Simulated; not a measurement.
# WS2: Nb on a W site, part 2 of 3

Aim: put Nb on a W site into a supercell of WS2 (P3m1 host), relax it, and see where its spin, its levels and any extra charge sit.

DFT PBE, scalar-relativistic, plane waves, PAW.

### Step 3. Relaxing the defect cell


input.yaml

```yaml
crystal:
  lattice:
    - [-3.182954, -5.513038, 0.0]
    - [3.182954, -5.513038, 0.0]
    - [-1.591477, -2.756519, 28.532218]
  atoms:
    - { symbol: Nb, position: [0.8425463664, 0.6669657598, 0.6561199966], spin: 0.5 }
    - { symbol: W, position: [0.3432982106, 0.657386104, 0.6589840346] }
    - { symbol: W, position: [0.8339360062, 0.167371773, 0.6599549448] }
    - { symbol: W, position: [0.337023, 0.166667, 0.659287] }
    - { symbol: W, position: [0.890566, 0.333334, 0.885534] }
    - { symbol: W, position: [0.390566, 0.333334, 0.885534] }
    - { symbol: W, position: [0.890566, 0.833334, 0.885534] }
    - { symbol: W, position: [0.390566, 0.833334, 0.885534] }
    - { symbol: W, position: [0.616152, 0.333334, 0.434362] }
    - { symbol: W, position: [0.116152, 0.333334, 0.434362] }
    - { symbol: W, position: [0.616152, 0.833334, 0.434362] }
    - { symbol: W, position: [0.116152, 0.833334, 0.434362] }
    - { symbol: S, position: [0.696574, 0.666666, 0.940186] }
    - { symbol: S, position: [0.196574, 0.666666, 0.940186] }
    - { symbol: S, position: [0.696574, 0.166666, 0.940186] }
    - { symbol: S, position: [0.196574, 0.166666, 0.940186] }
    - { symbol: S, position: [0.922151, 0.666667, 0.489031] }
    - { symbol: S, position: [0.422151, 0.666667, 0.489031] }
    - { symbol: S, position: [0.922151, 0.166667, 0.489031] }
    - { symbol: S, position: [0.422151, 0.166667, 0.489031] }
    - { symbol: S, position: [0.9826639222, 0.3273751079, 0.7145354331], spin: 0.5 }
    - { symbol: S, position: [0.476357, 0.333334, 0.713952] }
    - { symbol: S, position: [0.9630713017, 0.8357591184, 0.7150309573], spin: 0.5 }
    - { symbol: S, position: [0.4689174148, 0.8380528532, 0.7142068383], spin: 0.5 }
    - { symbol: S, position: [0.751243, 0.666666, 0.830848] }
    - { symbol: S, position: [0.251243, 0.666666, 0.830848] }
    - { symbol: S, position: [0.751243, 0.166666, 0.830848] }
    - { symbol: S, position: [0.251243, 0.166666, 0.830848] }
    - { symbol: S, position: [0.976812, 0.666666, 0.37971] }
    - { symbol: S, position: [0.476812, 0.666666, 0.37971] }
    - { symbol: S, position: [0.976812, 0.166666, 0.37971] }
    - { symbol: S, position: [0.476812, 0.166666, 0.37971] }
    - { symbol: S, position: [0.531021, 0.333333, 0.604625] }
    - { symbol: S, position: [0.032645392, 0.3285768583, 0.6034580767], spin: 0.5 }
    - { symbol: S, position: [0.5352679044, 0.8312350874, 0.6065157174], spin: 0.5 }
    - { symbol: S, position: [0.0258571953, 0.8345080298, 0.6059147269], spin: 0.5 }
magnetization:
  spin_polarized: true
basis:
  ecutwfc: 420
  fft_grid_basis: typed
kpoints:
  mp_grid: { grid: [2, 2, 2] }
hamiltonian:
  xc: pbe
  pseudopotentials: { kind: paw }
scf:
  occupations: { method: gaussian, width: 0.05 }
output:
  forces: true
  stress: false
  eigenvalues: false
  bader: false
  write_density: false
  volumetric_format: npy
  populations: true
relax:
  adjacent_minimum: "off"
  max_steps: 30
  f_tol: 0.05
```

Launch:

```sh
$ dft run input.yaml --threads 4 --pin off --max-ram 10240MiB --backend cpu --events-out ev --progress --plain --runs-dir out
```

Output:

```text
settings of this run that can trade accuracy for cost: output.eigenvalues: false. Do not mix this run's numbers with those of runs without the same settings; the input reference describes each key
Warning: RAYON_NUM_THREADS=4 ignored (pool sized by the plan → 4); use --threads N
Engine: dft, aarch64-unknown-linux-gnu
Pseudopotentials: kind: paw
Pseudopotential: Nb, paw, valence charge 13, recommended cutoff 420 eV (normal), Nb.paw
Pseudopotential: W, paw, valence charge 14, recommended cutoff 420 eV (normal), W.paw
Pseudopotential: S, paw, valence charge 6, recommended cutoff 420 eV (normal), S.paw
Functional definition: PBE
  parameter kappa = 0.804
  parameter beta = 0.06672455060314922
  exchange = pbe_x(kappa = kappa, mu = beta*pi^2/3)
  correlation = pbe_c(beta = beta)
Crystal: 36 atoms, lattice volume = 1001.352 Å³
Basis set: ecut = 420 eV, 19635 PW (Γ), exchange–correlation on 90×90×384 points (8 copies of the dense FFT grid, shifted against one another)
Bands: 194, of which v1, the nominal top of the filled ones, is band 156 counted from 1 (155 counted from 0)
Symmetry: 1 space group operations
Space group: P1 (ITA 1), of the structure as read, at distance tolerance 1.0e-4 Å
Magnetic group: BNS 1.1 (UNI 1), of the structure as read, at distance tolerance 1.0e-4 Å
k-points: 8
Non-local potential: Nb, projectors of the file, l = 0: 3, l = 1: 2, l = 2: 2, l = 3: 1
Non-local potential: W, projectors of the file, l = 0: 3, l = 1: 2, l = 2: 2, l = 3: 1
Non-local potential: S, projectors of the file, l = 0: 2, l = 1: 2, l = 2: 2
PAW form: soft (Blöchl's): semilocal exchange-correlation on the pseudo side does not see the compensation charge
PAW one-centre angular grid: Nb, 590 points (default); XC on 64 Gauss nodes
PAW one-centre angular grid: W, 590 points (default); XC on 64 Gauss nodes
PAW one-centre angular grid: S, 110 points (default); XC on 64 Gauss nodes
Starting moments: Σ|m| = 3.5 μB on 7 of 36 sites
Initial wavefunctions: pseudopotential atomic-orbital guess
Functional: x = pbe(κ = 0.804, μ = 0.2195149727645171), c = pbe(β = 0.06672455060314922)
SCF iter   1: F=—  HF=-140465.009492 eV  |F-HF|=—  |Δ(HF+E_count)|=         —  Δρ=1.99e-2 (↑1.93e-2 ↓1.99e-2)  dr2=1.94e1  dr2_m=2.59e-1  M=0.008 μB ∫|m|=0.783 μB  β_m=0.30  ethr=3.10e-3  ⟨swp⟩=7.2  Hψ=13955  notcnv=0
Mixer restart at iter 1: flushing history
preconditioner: auto → Resta (q_TF=auto, 2.245 Å⁻¹)  ε∞=4.9  [insulator: Δε(μ)=0.161 eV  Ē_g=8.707 eV  σ=0.050 eV  W_gap=0.98  n_scr=184 (ndim 8)  ℏωp=17.2 eV  f_vac=0.326  D(μ)=0.57/eV (n_scr^D=2)  ε∞_Penn≈4.9  vacuum switching on, ρ_ref=5.5e-3 e/Å³]
spin=Collinear: Resta preconditioning applied to the charge; magnetization (m = ρ↑ − ρ↓) channel mixes plain (no charge-response kernel on spin).
SCF iter   2: F=—  HF=-140464.259351 eV  |F-HF|=—  |Δ(HF+E_count)|=   7.50e-1  Δρ=1.34e-2 (↑1.26e-2 ↓1.34e-2)  dr2=7.35e0  dr2_m=1.12e-1  M=0.500 μB ∫|m|=0.720 μB  β_m=0.49  ethr=3.10e-3  ⟨swp⟩=3.0  Hψ=5535  notcnv=0  defer=444
SCF iter   3: F=—  HF=-140465.330723 eV  |F-HF|=—  |Δ(HF+E_count)|=    1.07e0  Δρ=6.27e-3 (↑5.53e-3 ↓6.27e-3)  dr2=4.40e0  dr2_m=3.92e-2  M=0.000 μB ∫|m|=0.352 μB  β_m=0.51  ethr=2.36e-3  ⟨swp⟩=2.7  Hψ=4686  notcnv=0  defer=444
SCF iter   4: F=—  HF=-140465.321944 eV  |F-HF|=—  |Δ(HF+E_count)|=   8.78e-3  Δρ=2.55e-3 (↑2.23e-3 ↓2.55e-3)  dr2=4.14e-1  dr2_m=4.58e-3  M=0.380 μB ∫|m|=0.417 μB  β_m=0.54  ethr=1.41e-3  ⟨swp⟩=2.3  Hψ=3806  notcnv=0  defer=440
SCF iter   5: F=—  HF=-140465.306117 eV  |F-HF|=—  |Δ(HF+E_count)|=   1.58e-2  Δρ=1.12e-3 (↑1.05e-3 ↓1.12e-3)  dr2=6.36e-2  dr2_m=1.10e-3  M=0.337 μB ∫|m|=0.360 μB  β_m=0.64  ethr=1.33e-4  ⟨swp⟩=2.8  Hψ=4394  notcnv=0  defer=464
SCF iter   6: F=—  HF=-140465.310788 eV  |F-HF|=—  |Δ(HF+E_count)|=         —  Δρ=4.28e-4 (↑4.28e-4 ↓3.75e-4)  dr2=3.11e-2  dr2_m=1.38e-4  M=0.302 μB ∫|m|=0.322 μB  β_m=0.64  ethr=2.05e-5  ⟨swp⟩=2.0  Hψ=5190  notcnv=0  defer=440
SCF iter   7: F=—  HF=-140465.314870 eV  |F-HF|=—  |Δ(HF+E_count)|=   4.08e-3  Δρ=2.68e-4 (↑2.20e-4 ↓2.68e-4)  dr2=1.43e-2  dr2_m=6.57e-5  M=0.344 μB ∫|m|=0.364 μB  β_m=0.61  ethr=1.00e-5  ⟨swp⟩=2.0  Hψ=4052  notcnv=0  defer=440
SCF iter   8: F=—  HF=-140465.314592 eV  |F-HF|=—  |Δ(HF+E_count)|=   2.78e-4  Δρ=1.45e-4 (↑1.20e-4 ↓1.45e-4)  dr2=2.48e-3  dr2_m=3.23e-5  M=0.345 μB ∫|m|=0.365 μB  β_m=0.81  ethr=4.59e-6  ⟨swp⟩=1.5  Hψ=3455  notcnv=0  defer=440
SCF iter   9: F=—  HF=-140465.315264 eV  |F-HF|=—  |Δ(HF+E_count)|=   6.72e-4  Δρ=9.18e-5 (↑7.97e-5 ↓9.18e-5)  dr2=2.59e-3  dr2_m=2.19e-6  M=0.336 μB ∫|m|=0.360 μB  β_m=0.81  ethr=7.99e-7  ⟨swp⟩=2.0  Hψ=4499  notcnv=0  defer=440
SCF iter  10: F=—  HF=-140465.315185 eV  |F-HF|=—  |Δ(HF+E_count)|=   7.86e-5  Δρ=3.15e-5 (↑3.15e-5 ↓2.64e-5)  dr2=3.62e-4  dr2_m=4.83e-7  M=0.347 μB ∫|m|=0.371 μB  β_m=0.90  ethr=7.99e-7  ⟨swp⟩=1.0  Hψ=3104  notcnv=0  defer=440
SCF iter  11: F=—  HF=-140465.315185 eV  |F-HF|=—  |Δ(HF+E_count)|=   2.64e-7  Δρ=2.22e-5 (↑1.91e-5 ↓2.22e-5)  dr2=5.83e-5  dr2_m=9.34e-7  M=0.354 μB ∫|m|=0.378 μB  β_m=0.77  ethr=1.16e-7  ⟨swp⟩=2.0  Hψ=3485  notcnv=0  defer=440
SCF iter  12: F=—  HF=-140465.315183 eV  |F-HF|=—  |Δ(HF+E_count)|=   1.91e-6  Δρ=1.06e-5 (↑9.51e-6 ↓1.06e-5)  dr2=9.71e-6  dr2_m=2.68e-7  M=0.354 μB ∫|m|=0.379 μB  β_m=0.68  ethr=1.88e-8  ⟨swp⟩=2.6  Hψ=10261  notcnv=0
SCF iter  13: F=-140465.315182 eV  HF=-140465.315183 eV  |F-HF|=6.30e-7  |Δ(HF+E_count)|=   2.83e-7  Δρ=5.04e-6 (↑4.15e-6 ↓5.04e-6)  dr2=1.01e-6  dr2_m=1.20e-7  M=0.355 μB ∫|m|=0.380 μB  ethr=3.12e-9  ⟨swp⟩=3.0  Hψ=6397  notcnv=0
SCF 1 converged in 13 iterations: F = -140465.315182 eV  dr2 = 1.01e-6
relax step   1: F+E_penalty+E_count = -140465.31518207 eV  Δ(F+E_penalty+E_count) = +0.000e0 eV  max|allowed force component| = 3.172e0 eV/Å  Δτ_max = 0.0000 Å  (13 SCF iters, dr2 threshold 6.25e-5 eV, accepted)
[... 17 lines left out ...]
relax step   2: F+E_penalty+E_count = -140465.71479652 eV  Δ(F+E_penalty+E_count) = -3.996e-1 eV  max|allowed force component| = 4.517e-1 eV/Å  Δτ_max = 0.1462 Å  (9 SCF iters, dr2 threshold 1.00e-4 eV, accepted)
[... 12 lines left out ...]
relax step   3: F+E_penalty+E_count = -140465.75665768 eV  Δ(F+E_penalty+E_count) = -4.186e-2 eV  max|allowed force component| = 1.505e-1 eV/Å  Δτ_max = 0.0880 Å  (9 SCF iters, dr2 threshold 1.28e-5 eV, accepted)
[... 19 lines left out ...]
relax step   4: F+E_penalty+E_count = -140465.76558974 eV  Δ(F+E_penalty+E_count) = -8.932e-3 eV  max|allowed force component| = 5.641e-2 eV/Å  Δτ_max = 0.0628 Å  (13 SCF iters, accepted)
[... 15 lines left out ...]
relax step   5: F+E_penalty+E_count = -140465.77053026 eV  Δ(F+E_penalty+E_count) = -4.941e-3 eV  max|allowed force component| = 4.257e-2 eV/Å  Δτ_max = 0.0701 Å  (11 SCF iters, accepted)
[... 17 lines left out ...]
relax step   6: F+E_penalty+E_count = -140465.77316807 eV  Δ(F+E_penalty+E_count) = -2.638e-3 eV  max|allowed force component| = 3.670e-2 eV/Å  Δτ_max = 0.0819 Å  (13 SCF iters, accepted)
SCF converged after 13 iterations
Magnetization: 0.4814 μB (155.7407 up, 155.2593 down)
Absolute magnetization: 0.5176 μB (∫|ρ↑−ρ↓|, with the PAW one-centre terms)
Spin contamination: 0.0091 ħ² per cell (⟨S²⟩ above its minimum at these occupations)
Per-site moments (μB) at R_I (Å): [(0.061725861397665484, 1.0054868451673082), (0.06495153453696458, 0.9928594624961631), (0.060366377913194866, 0.9937860820757746), (0.037431931137732875, 0.9939922395567787), (-0.00024305221695607222, 0.9965687974985906), (-0.0002674929976551281, 0.9966507654081194), (-0.00021420968486949177, 0.9965931339646488), (-0.00024548302362060835, 0.9965746435794931), (-0.0002617658308892801, 0.9966797997882856), (-0.00023816321012389377, 0.9966139462547946), (-0.00024047715985684118, 0.9966046830571185), (-0.00020992251447892824, 0.9966237976846278), (1.6362959932194812e-5, 0.9969190081258091), (2.6756476999622974e-6, 0.9969180922522325), (2.0072957271369285e-6, 0.9969265454458802), (-4.18454493700446e-6, 0.9969190441909273), (-2.984558242938196e-5, 0.9966567294316933), (-6.403948192992923e-5, 0.9966046830571185), (-6.427099576112622e-5, 0.9966139462547946), (-8.382070472294079e-5, 0.9966283513088261), (0.0075775116881733225, 0.994274190060168), (0.011975065117312084, 0.9947657944511529), (0.006353719236948337, 0.9937955732652239), (0.005664614581315845, 0.9945961293416755), (-3.0967110724439034e-5, 0.996636377219584), (-6.645407102238685e-5, 0.9965746435794931), (-6.682939419321056e-5, 0.9965687974985906), (-8.596138421265529e-5, 0.9965944506595786), (1.5864410726375575e-5, 0.9969237999409435), (2.367813672025315e-6, 0.996921221174447), (1.7821200315509727e-6, 0.9969240319239008), (-4.308584934321095e-6, 0.9969136500288466), (0.012040068580179345, 0.994997290160124), (0.007569512794504513, 0.9939922395567787), (0.005684126826996439, 0.9947334731796991), (0.006408578784529617, 0.9928594624961631)]
Free energy (F): -140465.773168 eV
Harris-Foulkes:  -140465.773168 eV  (|F-HF|=1.72e-8)
Internal energy: -140465.764110 eV  (E = F + TS)
E sigma→0 (E₀):  -140465.768639 eV
Entropy (-TS):   -0.009058 eV (-0.252 meV/atom)
Fermi energy:    5.012025 eV
--- Per-component energies (eV) ---
  E_band       = -4031.547780
  E_kinetic    = 7931.757638
  E_local      = -137267.009987  (includes V_loc(G=0)·N_el)
  E_nonlocal   = 805.784615
  E_hartree    = 65525.451845
  E_xc         = -5451.697224
  E_vxc        = -4950.625435  (∫ρ·V_xc dr)
  E_paw        = -111667.527838  (= ΣΔE_a)
  E_vpaw       = -1602.331423  (= ΣTr[D̂ρ^β])
  E_aug_tail   = -0.000652  (compensation charges beyond the density's cutoff)
  E_ewald      = 39657.477492
  E_smearing   = -0.009058  (= −TS)
  E_closure    = -0.000000  (closes the sum)
  Σ components = -140465.773168   (vs F -140465.773168, Δ=0.00e0)
--- Forces (eV/Å), atoms counted from 1 ---
  atom   1  Nb     0.01108493     0.01419915    -0.00676189
  atom   2  W     -0.03670099     0.00915505     0.02505456
  atom   3  W      0.02656195    -0.00893452     0.00960706
  atom   4  W     -0.00022798     0.00690950    -0.00262718
  atom   5  W     -0.00131288     0.00168442     0.00075174
  atom   6  W     -0.00210123     0.00031968     0.00098954
  atom   7  W      0.00205430    -0.00112264     0.00041544
  atom   8  W      0.00132524    -0.00080480     0.00049777
  atom   9  W     -0.00294252     0.00019413     0.00024946
  atom  10  W     -0.00069072     0.00183762     0.00079430
  atom  11  W      0.00072501    -0.00150758     0.00073406
  atom  12  W      0.00286925    -0.00045125     0.00109712
  atom  13  S     -0.00024224     0.00001136    -0.00171629
  atom  14  S     -0.00037103     0.00017022    -0.00198609
  atom  15  S      0.00032784    -0.00003271    -0.00063031
  atom  16  S      0.00024132    -0.00023847    -0.00098418
  atom  17  S     -0.00056588     0.00013034    -0.00381162
  atom  18  S     -0.00028312     0.00039156    -0.00496072
  atom  19  S      0.00032071    -0.00037435    -0.00350866
  atom  20  S      0.00060535    -0.00009999    -0.00415434
  atom  21  S     -0.00389958     0.00041141    -0.01096465
  atom  22  S      0.00194985    -0.00251553    -0.00512658
  atom  23  S     -0.00459760    -0.00440349     0.00048353
  atom  24  S     -0.00207417    -0.01652481    -0.00698659
  atom  25  S     -0.00020475    -0.00013068     0.00351708
  atom  26  S     -0.00016812     0.00021332     0.00330581
  atom  27  S      0.00015461    -0.00009566     0.00173427
  atom  28  S      0.00035776     0.00002226     0.00231606
  atom  29  S     -0.00005265    -0.00012557     0.00189843
  atom  30  S      0.00011527     0.00002729     0.00285819
  atom  31  S     -0.00007966    -0.00008945     0.00076067
  atom  32  S      0.00011242     0.00001036     0.00151708
  atom  33  S      0.00066931    -0.00389661    -0.00045945
  atom  34  S     -0.00064358     0.00206143    -0.00195270
  atom  35  S     -0.00055786    -0.00826046     0.00546621
  atom  36  S      0.00821601     0.01185276    -0.00740297
  max |Σ_I F_I| component: 2.54e-5 eV/Å
--- Relaxed structure (6 steps of the walk, 6 accepted, 0 SCFs on fresh bases) ---
  F+E_penalty+E_count = -140465.77316807 eV   max|allowed force component| = 3.670e-2 eV/Å
  atoms:
    - { symbol: Nb, position: [0.8391315313849164, 0.6685580291245492, 0.6599162979364465] }
    - { symbol: W, position: [0.3303734085473475, 0.6700589244665014, 0.6598436769325337] }
    - { symbol: W, position: [0.8400818476967483, 0.16069681952604342, 0.6598806392962964] }
    - { symbol: W, position: [0.33627664516507183, 0.16694237351707483, 0.6599154178899971] }
    - { symbol: W, position: [0.8835856186299114, 0.3330094153114497, 0.8992621389562895] }
    - { symbol: W, position: [0.38356318701123704, 0.3330140964615291, 0.8992605449409323] }
    - { symbol: W, position: [0.8835897083983508, 0.8329717672181611, 0.8992634263167245] }
    - { symbol: W, position: [0.3835820996557379, 0.8329870639273693, 0.899262792745181] }
    - { symbol: W, position: [0.6232948359465118, 0.33281016152055115, 0.420119485925441] }
    - { symbol: W, position: [0.12333249825355092, 0.33279529761929355, 0.4201160203232057] }
    - { symbol: W, position: [0.6233166091116594, 0.8327810474444148, 0.42011439863052774] }
    - { symbol: W, position: [0.12334497144722181, 0.8327607061295821, 0.4201133930446385] }
    - { symbol: S, position: [0.6894010927267797, 0.6663293052378788, 0.9542780204516249] }
    - { symbol: S, position: [0.18939986826186378, 0.6663375319517315, 0.9542791973581274] }
    - { symbol: S, position: [0.6894148925460644, 0.16632489041027543, 0.9542723681594137] }
    - { symbol: S, position: [0.18940887391818584, 0.16632423774981286, 0.9542753607115537] }
    - { symbol: S, position: [0.9291513244807132, 0.6661232289215528, 0.4750953576980398] }
    - { symbol: S, position: [0.4291507083863822, 0.6661662381669646, 0.47509547148066467] }
    - { symbol: S, position: [0.9292077373892699, 0.16609800903584293, 0.47508790866353867] }
    - { symbol: S, position: [0.42915563015579183, 0.16609074354475534, 0.4750950975300719] }
    - { symbol: S, position: [0.9774668313257014, 0.3282719019903214, 0.7150447550813721] }
    - { symbol: S, position: [0.476778008209928, 0.33392931284076205, 0.7143339553848453] }
    - { symbol: S, position: [0.9768684446297982, 0.8352016966007902, 0.7162201319129755] }
    - { symbol: S, position: [0.47043336255814233, 0.8350704055186001, 0.7149459563643764] }
    - { symbol: S, position: [0.7443906392777795, 0.6663237243893636, 0.8442823816283482] }
    - { symbol: S, position: [0.24438632140140976, 0.6663691067417572, 0.8442881178498433] }
    - { symbol: S, position: [0.7444332454225577, 0.1663130298734239, 0.844295273656411] }
    - { symbol: S, position: [0.2443904374092688, 0.1663050993423037, 0.8442887303958722] }
    - { symbol: S, position: [0.9841617370526995, 0.6661161453517682, 0.36510013638820493] }
    - { symbol: S, position: [0.4841692316452314, 0.6661165582764387, 0.3650967342004328] }
    - { symbol: S, position: [0.9841560778898013, 0.16612373268701242, 0.36510702077784385] }
    - { symbol: S, position: [0.4841640457858371, 0.1661213022863306, 0.36510233676262616] }
    - { symbol: S, position: [0.5312342998980382, 0.3337828846612947, 0.6054342541545048] }
    - { symbol: S, position: [0.03270971940753653, 0.32829720429931897, 0.6047958931729438] }
    - { symbol: S, position: [0.5257220122683384, 0.8352060200316243, 0.6048353323732799] }
    - { symbol: S, position: [0.03336921030461609, 0.8351686796235535, 0.6035507006048676] }
--- Löwdin populations: 36 sites ---
  site symbol       q [e]    m [muB]
     0     Nb     12.7742     0.1185
     1      W     13.4966     0.1142
     2      W     13.4990     0.1057
     3      W     13.4966     0.0650
     4      W     13.5286    -0.0004
     5      W     13.5285    -0.0004
     6      W     13.5286    -0.0003
     7      W     13.5286    -0.0004
     8      W     13.5285    -0.0004
     9      W     13.5285    -0.0003
    10      W     13.5286    -0.0004
    11      W     13.5286    -0.0003
    12      S      6.1160     0.0000
    13      S      6.1160    -0.0000
    14      S      6.1161    -0.0000
    15      S      6.1160    -0.0000
    16      S      6.1073    -0.0001
    17      S      6.1068    -0.0001
    18      S      6.1069    -0.0001
    19      S      6.1066    -0.0001
    20      S      6.1185     0.0090
    21      S      6.1139     0.0143
    22      S      6.1075     0.0072
    23      S      6.1204     0.0064
    24      S      6.1072    -0.0001
    25      S      6.1066    -0.0001
    26      S      6.1067    -0.0001
    27      S      6.1065    -0.0001
    28      S      6.1161     0.0000
    29      S      6.1161    -0.0000
    30      S      6.1161    -0.0000
    31      S      6.1161    -0.0000
    32      S      6.1138     0.0144
    33      S      6.1180     0.0090
    34      S      6.1203     0.0064
    35      S      6.1074     0.0073
  spilling = 0.009011 (of n_electrons = 311.000000)
settings of this run that can trade accuracy for cost: output.eigenvalues: false. Do not mix this run's numbers with those of runs without the same settings; the input reference describes each key
```

It took 8.3 min on 4 threads of Arm Neoverse V1, shared host; peak memory 5.2 GiB.

```
step  energy from step 1 (eV)  largest force component (eV/Å)
   1                    0.000                           3.172
   2                   -0.400                           0.452
   3                   -0.441                           0.150
   4                   -0.450                           0.056
   5                   -0.455                           0.043
   6                   -0.458                           0.037
```

(Part 2 of 3 ends here.)
